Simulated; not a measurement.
# ScCuO2: magnetic states

The task, for ScCuO2: make a base run at the listed cell, then find which magnetic order is lowest.

Method: DFT PBE, scalar-relativistic, plane waves, PAW for the base; runs at other levels say so in their headings and inputs.

1 further run of the same task is left out (for a known fault of the program).

## Step 1: The structure to begin with

Symmetry: R-3m, No. 166, trigonal system. The conventional cell has a = 3.215 Å, b = 3.215 Å, c = 17.089 Å, α = 90.00°, β = 90.00°, γ = 120.00°. Sc (site symmetry -3m) has 6 O at 2.13 Å as nearest neighbours. Cu (site symmetry -3m) is surrounded by 2 O at 1.80 Å. O (site symmetry 3m) is surrounded by 1 Cu at 1.80 Å and 3 Sc at 2.13 Å.

Coordinates:

```cif
data_structure
_symmetry_space_group_name_H-M 'R-3m:H'
_symmetry_Int_Tables_number 166
_cell_length_a 3.2155
_cell_length_b 3.2155
_cell_length_c 17.0890
_cell_angle_alpha 90.000
_cell_angle_beta 90.000
_cell_angle_gamma 120.000
_cell_volume 153.02
loop_
_atom_site_label
_atom_site_type_symbol
_atom_site_symmetry_multiplicity
_atom_site_Wyckoff_symbol
_atom_site_fract_x
_atom_site_fract_y
_atom_site_fract_z
_atom_site_occupancy
Sc1 Sc 3 b 0.66667 0.33333 0.83333 1
Cu1 Cu 3 a 0.00000 0.00000 0.00000 1
O1 O 6 c 0.33333 0.66667 0.77187 1
```

Source of the structure: the Crystallography Open Database. It is taken as it stands there.

## Step 2: Quick check of gap, pressure and forces

The input, input.yaml:

```yaml
crystal:
  lattice:
    - [1.6077489855, 0.9282343096, 5.69633]
    - [-1.6077489855, 0.9282343096, 5.69633]
    - [0.0, -1.8564686191, 5.69633]
  atoms:
    - { symbol: Sc, position: [0.5, 0.5, 0.5] }
    - { symbol: Cu, position: [0.0, 0.0, 0.0], spin: 1.0 }
    - { symbol: O, position: [0.1052, 0.1052, 0.1052] }
    - { symbol: O, position: [0.8948, 0.8948, 0.8948] }
basis:
  ecutwfc: 420
kpoints:
  mp_grid: { grid: [6, 6, 6] }
hamiltonian:
  xc: pbe
scf:
  occupations: { method: gaussian, width: 0.1 }
output:
  forces: true
  stress: true
  eigenvalues: true
  populations: true
magnetization:
  spin_polarized: true
```

Launch:

```console
$ dft run input.yaml --threads 1 --pin off --max-ram 2560MiB --backend cpu --events-out ev --progress --plain --runs-dir out
```

The log of the run (excerpt; [...] marks lines left out):

```text
[...]
WARN: the starting moments were not kept: the SCF closed with an absolute magnetisation of 5.7e-6 μB, where they sum to 1 μB in size (1 site). That is at most 0.1 of that sum. Measured as dr2_m measures the in/out step, that magnetisation stands 8.4e-12 eV from none, at or under the [...]
SCF converged after 16 iterations
Magnetization: 0.0000 μB (21.0000 up, 21.0000 down)
Absolute magnetization: 0.0000 μB (∫|ρ↑−ρ↓|, with the PAW one-centre terms)
Spin contamination: 0.0000 ħ² per cell (⟨S²⟩ above its minimum at these occupations)
Per-site moments (μB) at R_I (Å): [(-4.4933291192644333e-7, 0.8798754304787753), (8.598908046697769e-7, 0.7415767210499997), (9.758049607772252e-7, 0.74157672105), (9.758049607003957e-7, 0.7415767210499997)]
Free energy (F): -9900.347195 eV
[...]
E sigma→0 (E₀):  -9900.347195 eV
Fermi energy:    10.622425 eV
[...]
--- Forces (eV/Å), atoms counted from 1 ---
  atom   1  Sc     0.00000000    -0.00000000     0.00000000
  atom   2  Cu    -0.00000000     0.00000000     0.00000000
  atom   3  O      0.00000000     0.00000000     0.90585213
  atom   4  O     -0.00000000    -0.00000000    -0.90585213
[...]
--- Stress (GPa, compression-positive) ---
        1.300900       0.000000       0.000000
        0.000000       1.300900       0.000000
        0.000000       0.000000       5.936221
  P = ⅓ Tr σ = 2.8460 GPa (28.460 kbar)
--- Band table (eV; the first three rows and the last of 64) ---
[... band rows left out ...]
[...]
--- Löwdin populations: 4 sites ---
  site symbol       q [e]    m [muB]
     0     Sc      9.8591    -0.0000
     1     Cu     18.3935    -0.0000
     2      O      6.8040     0.0000
     3      O      6.8040     0.0000
  spilling = 0.003320 (of n_electrons = 42.000000)
```

Run time: 7.2 s. Hardware: 1 thread of Arm Neoverse V2, shared host; peak memory 0.4 GiB.

By site:

```tsv
atom	Löwdin electrons
Sc1	9.86
Cu2	18.39
O3	6.80
O4	6.80
```

From the probe: pressure 2.8 GPa, largest force 0.91 eV/Å, gap on this mesh 2.10 eV. The gap decides the next run's mesh: 12×12×12 points and a smearing of 0.02 eV.

## Step 3: Base run on a denser mesh

The input, input.yaml:

```yaml
crystal:
  lattice:
    - [1.6077489855, 0.9282343096, 5.69633]
    - [-1.6077489855, 0.9282343096, 5.69633]
    - [0.0, -1.8564686191, 5.69633]
  atoms:
    - { symbol: Sc, position: [0.5, 0.5, 0.5] }
    - { symbol: Cu, position: [0.0, 0.0, 0.0] }
    - { symbol: O, position: [0.1052, 0.1052, 0.1052] }
    - { symbol: O, position: [0.8948, 0.8948, 0.8948] }
basis:
  ecutwfc: 420
kpoints:
  mp_grid: { grid: [12, 12, 12] }
hamiltonian:
  xc: pbe
scf:
  occupations: { method: gaussian, width: 0.02 }
output:
  forces: true
  stress: true
  eigenvalues: true
  populations: true
```

Launch:

```console
$ dft run input.yaml --threads 1 --pin off --max-ram 2560MiB --backend cpu --events-out ev --progress --plain --runs-dir out
```

The log of the run:

```text
Warning: RAYON_NUM_THREADS=1 ignored (pool sized by the plan → 1); use --threads N
basis.fft_grid_basis auto: the FFT boxes are laid along the combinations [[1, 0, -1], [0, 1, -1], [0, 0, 1]] of the cell's own vectors, 3.215, 3.215 and 5.991 Å long. The dense box has 24×24×45 points. Along the cell's own vectors, as sized, it would have 45×45×45, 3.52 times as many. Of the 12 symmetry operations that the crystal satisfies within crystal.symmetry.tolerance (time reversal apart; of a slab, those that keep its plane) the dense box along the cell's own vectors carries 12, and the one as laid loses 8 of those. basis.fft_grid_basis: typed keeps the cell's own vectors: state it where this run's energies or levels are differenced outside the engine with another run's, or held beside a run that keeps those vectors.
Engine: dft, aarch64-unknown-linux-gnu
Pseudopotentials: kind: paw
Pseudopotential: Sc, paw, valence charge 11, recommended cutoff 420 eV (normal), Sc.paw
Pseudopotential: Cu, paw, valence charge 19, recommended cutoff 420 eV (normal), Cu.paw
Pseudopotential: O, paw, valence charge 6, recommended cutoff 420 eV (normal), O.paw
Functional definition: PBE
  parameter kappa = 0.804
  parameter beta = 0.06672455060314922
  exchange = pbe_x(kappa = kappa, mu = beta*pi^2/3)
  correlation = pbe_c(beta = beta)
Crystal: 4 atoms, lattice volume = 51.006 Å³
Basis set: ecut = 420 eV, 1003 PW (Γ), FFT grids on a1−a3, a2−a3, a3, exchange–correlation on 48×48×90 points (8 copies of the dense FFT grid, shifted against one another)
Bands: 26, of which v1, the nominal top of the filled ones, is band 21 counted from 1 (20 counted from 0)
Symmetry: 12 space group operations
Space group: R-3m (ITA 166), of the structure as read, at distance tolerance 3.7e-5 Å
k-points: 189 of 1728
Non-local potential: Sc, projectors of the file, l = 0: 3, l = 1: 2, l = 2: 3, l = 3: 1
Non-local potential: Cu, projectors of the file, l = 0: 3, l = 1: 2, l = 2: 3, l = 3: 1
Non-local potential: O, projectors of the file, l = 0: 2, l = 1: 2, l = 2: 1
PAW form: soft (Blöchl's): semilocal exchange-correlation on the pseudo side does not see the compensation charge
PAW one-centre angular grid: Sc, 590 points (default); XC on 64 Gauss nodes
PAW one-centre angular grid: Cu, 590 points (default); XC on 64 Gauss nodes
PAW one-centre angular grid: O, 110 points (default); XC on 64 Gauss nodes
Initial density: superposition of atomic densities (neutral atoms: chi_scale 0, normalization atom), corrected by the library's trained network
Initial wavefunctions: pseudopotential atomic-orbital guess
Functional: x = pbe(κ = 0.804, μ = 0.2195149727645171), c = pbe(β = 0.06672455060314922)
SCF iter   1: F=—  HF=-9900.346424 eV  |F-HF|=—  |Δ(HF+E_count)|=         —  Δρ=1.01e-3  dr2=2.29e-4  ethr=1.77e-3  ⟨swp⟩=5.3  Hψ=17794  notcnv=0
preconditioner: auto → none  [insulator: Δε(μ)=2.099 eV  Ē_g=13.384 eV  σ=0.020 eV  W_gap=1.00  n_scr=16 (ndim 8)  ℏωp=29.4 eV  f_vac=0.015  D(μ)=0.00/eV (n_scr^D=0)  ε∞_Penn≈5.8]
SCF iter   2: F=—  HF=-9900.347259 eV  |F-HF|=—  |Δ(HF+E_count)|=   8.34e-4  Δρ=6.48e-4  dr2=1.37e-4  ethr=5.44e-7  ⟨swp⟩=3.5  Hψ=13630  notcnv=0  defer=170
SCF iter   3: F=—  HF=-9900.347336 eV  |F-HF|=—  |Δ(HF+E_count)|=   7.68e-5  Δρ=5.79e-4  dr2=7.83e-5  ethr=3.26e-7  ⟨swp⟩=2.0  Hψ=6807  notcnv=0  defer=170
SCF iter   4: F=—  HF=-9900.347384 eV  |F-HF|=—  |Δ(HF+E_count)|=   4.88e-5  Δρ=2.64e-4  dr2=2.13e-5  ethr=1.86e-7  ⟨swp⟩=2.2  Hψ=6954  notcnv=0  defer=170
SCF iter   5: F=—  HF=-9900.347407 eV  |F-HF|=—  |Δ(HF+E_count)|=   2.25e-5  Δρ=6.71e-5  dr2=5.99e-7  ethr=5.07e-8  ⟨swp⟩=2.0  Hψ=6816  notcnv=0  defer=170
SCF iter   6: F=-9900.347411 eV  HF=-9900.347410 eV  |F-HF|=4.85e-7  |Δ(HF+E_count)|=   3.54e-6  Δρ=2.50e-5  dr2=8.95e-8  ethr=2.38e-10  ⟨swp⟩=5.9  Hψ=20541  notcnv=0
SCF 1 converged in 6 iterations: F = -9900.347411 eV  dr2 = 8.95e-8
SCF converged after 6 iterations
Free energy (F): -9900.347411 eV
Harris-Foulkes:  -9900.347410 eV  (|F-HF|=4.85e-7)
Internal energy: -9900.347411 eV  (E = F + TS)
E sigma→0 (E₀):  -9900.347411 eV
Fermi energy:    10.622291 eV
--- Per-component energies (eV) ---
  E_band       = -629.161035
  E_kinetic    = 914.002653
  E_local      = -6619.914341  (includes V_loc(G=0)·N_el)
  E_nonlocal   = 568.908788
  E_hartree    = 2792.102081
  E_xc         = -342.275375
  E_vxc        = -434.070890  (∫ρ·V_xc dr)
  E_paw        = -2936.240528  (= ΣΔE_a)
  E_vpaw       = -642.292931  (= ΣTr[D̂ρ^β])
  E_aug_tail   = 0.005195  (compensation charges beyond the density's cutoff)
  E_ewald      = -4276.935885
  E_smearing   = -0.000000  (= −TS)
  E_closure    = 0.000000  (closes the sum)
  Σ components = -9900.347411   (vs F -9900.347411, Δ=0.00e0)
--- Forces (eV/Å), atoms counted from 1 ---
  atom   1  Sc     0.00000000     0.00000000     0.00000000
  atom   2  Cu    -0.00000000    -0.00000000     0.00000000
  atom   3  O     -0.00000000     0.00000000     0.90570783
  atom   4  O     -0.00000000    -0.00000000    -0.90570783
  max |Σ_I F_I| component: 1.11e-16 eV/Å
--- Stress (GPa, compression-positive) ---
        1.297435       0.000000       0.000000
        0.000000       1.297435       0.000000
        0.000000       0.000000       5.936559
  P = ⅓ Tr σ = 2.8438 GPa (28.438 kbar)
--- Band table (eV; the first three rows and the last of 189) ---
  k-point 0: bands = ["-101.6885", "-59.2948", "-58.9734", "-58.9734", "-39.3698", "-18.1427", "-17.7962", "-17.7962", "-9.2001", "-7.9775", "2.8331", "5.0994", "5.0994", "6.3082", "6.6867", "7.3201", "7.3201", "8.2494", "8.2494", "8.6462", "8.6462", "12.1259", "12.8041", "12.8041", "13.6884", "15.7453"]
  k-point 1: bands = ["-101.6885", "-59.2947", "-58.9737", "-58.9735", "-39.3657", "-18.1319", "-17.8390", "-17.8032", "-9.1351", "-8.0064", "2.9131", "4.9660", "5.1366", "6.4178", "6.5640", "7.2263", "7.3212", "8.2388", "8.2805", "8.6630", "8.6738", "12.2280", "12.7777", "12.9004", "13.6931", "15.4485"]
  k-point 2: bands = ["-101.6884", "-59.2947", "-58.9744", "-58.9737", "-39.3547", "-18.1032", "-17.9524", "-17.8223", "-8.9601", "-8.0843", "3.1355", "4.7352", "5.2390", "6.1148", "6.5846", "6.9925", "7.4542", "8.2249", "8.3604", "8.7240", "8.7470", "12.4793", "12.7124", "13.1480", "13.6929", "15.1423"]
  k-point 188: bands = ["-101.6885", "-59.2948", "-58.9734", "-58.9734", "-39.3698", "-18.1452", "-17.7963", "-17.7963", "-8.9944", "-8.2369", "4.1478", "4.5141", "5.3769", "5.3769", "6.5280", "6.5280", "6.7568", "8.2541", "8.2541", "9.3187", "9.3187", "12.7710", "12.7710", "13.2413", "13.7756", "15.3274"]
--- Löwdin populations: 4 sites ---
  site symbol       q [e]
     0     Sc      9.8592
     1     Cu     18.3935
     2      O      6.8039
     3      O      6.8039
  spilling = 0.003320 (of n_electrons = 42.000000)
```

Run time: 11 s. Hardware: 1 thread of Arm Neoverse V2, shared host; peak memory 0.49 GiB.

Site by site:

```tsv
atom	Löwdin electrons
Sc1	9.86
Cu2	18.39
O3	6.80
O4	6.80
```

This run gives -2475.0869 eV/atom at zero smearing, pressure 2.84 GPa, largest force 0.906 eV/Å and a gap of 2.10 eV on the mesh.

(Continued in part 2 of 4.)
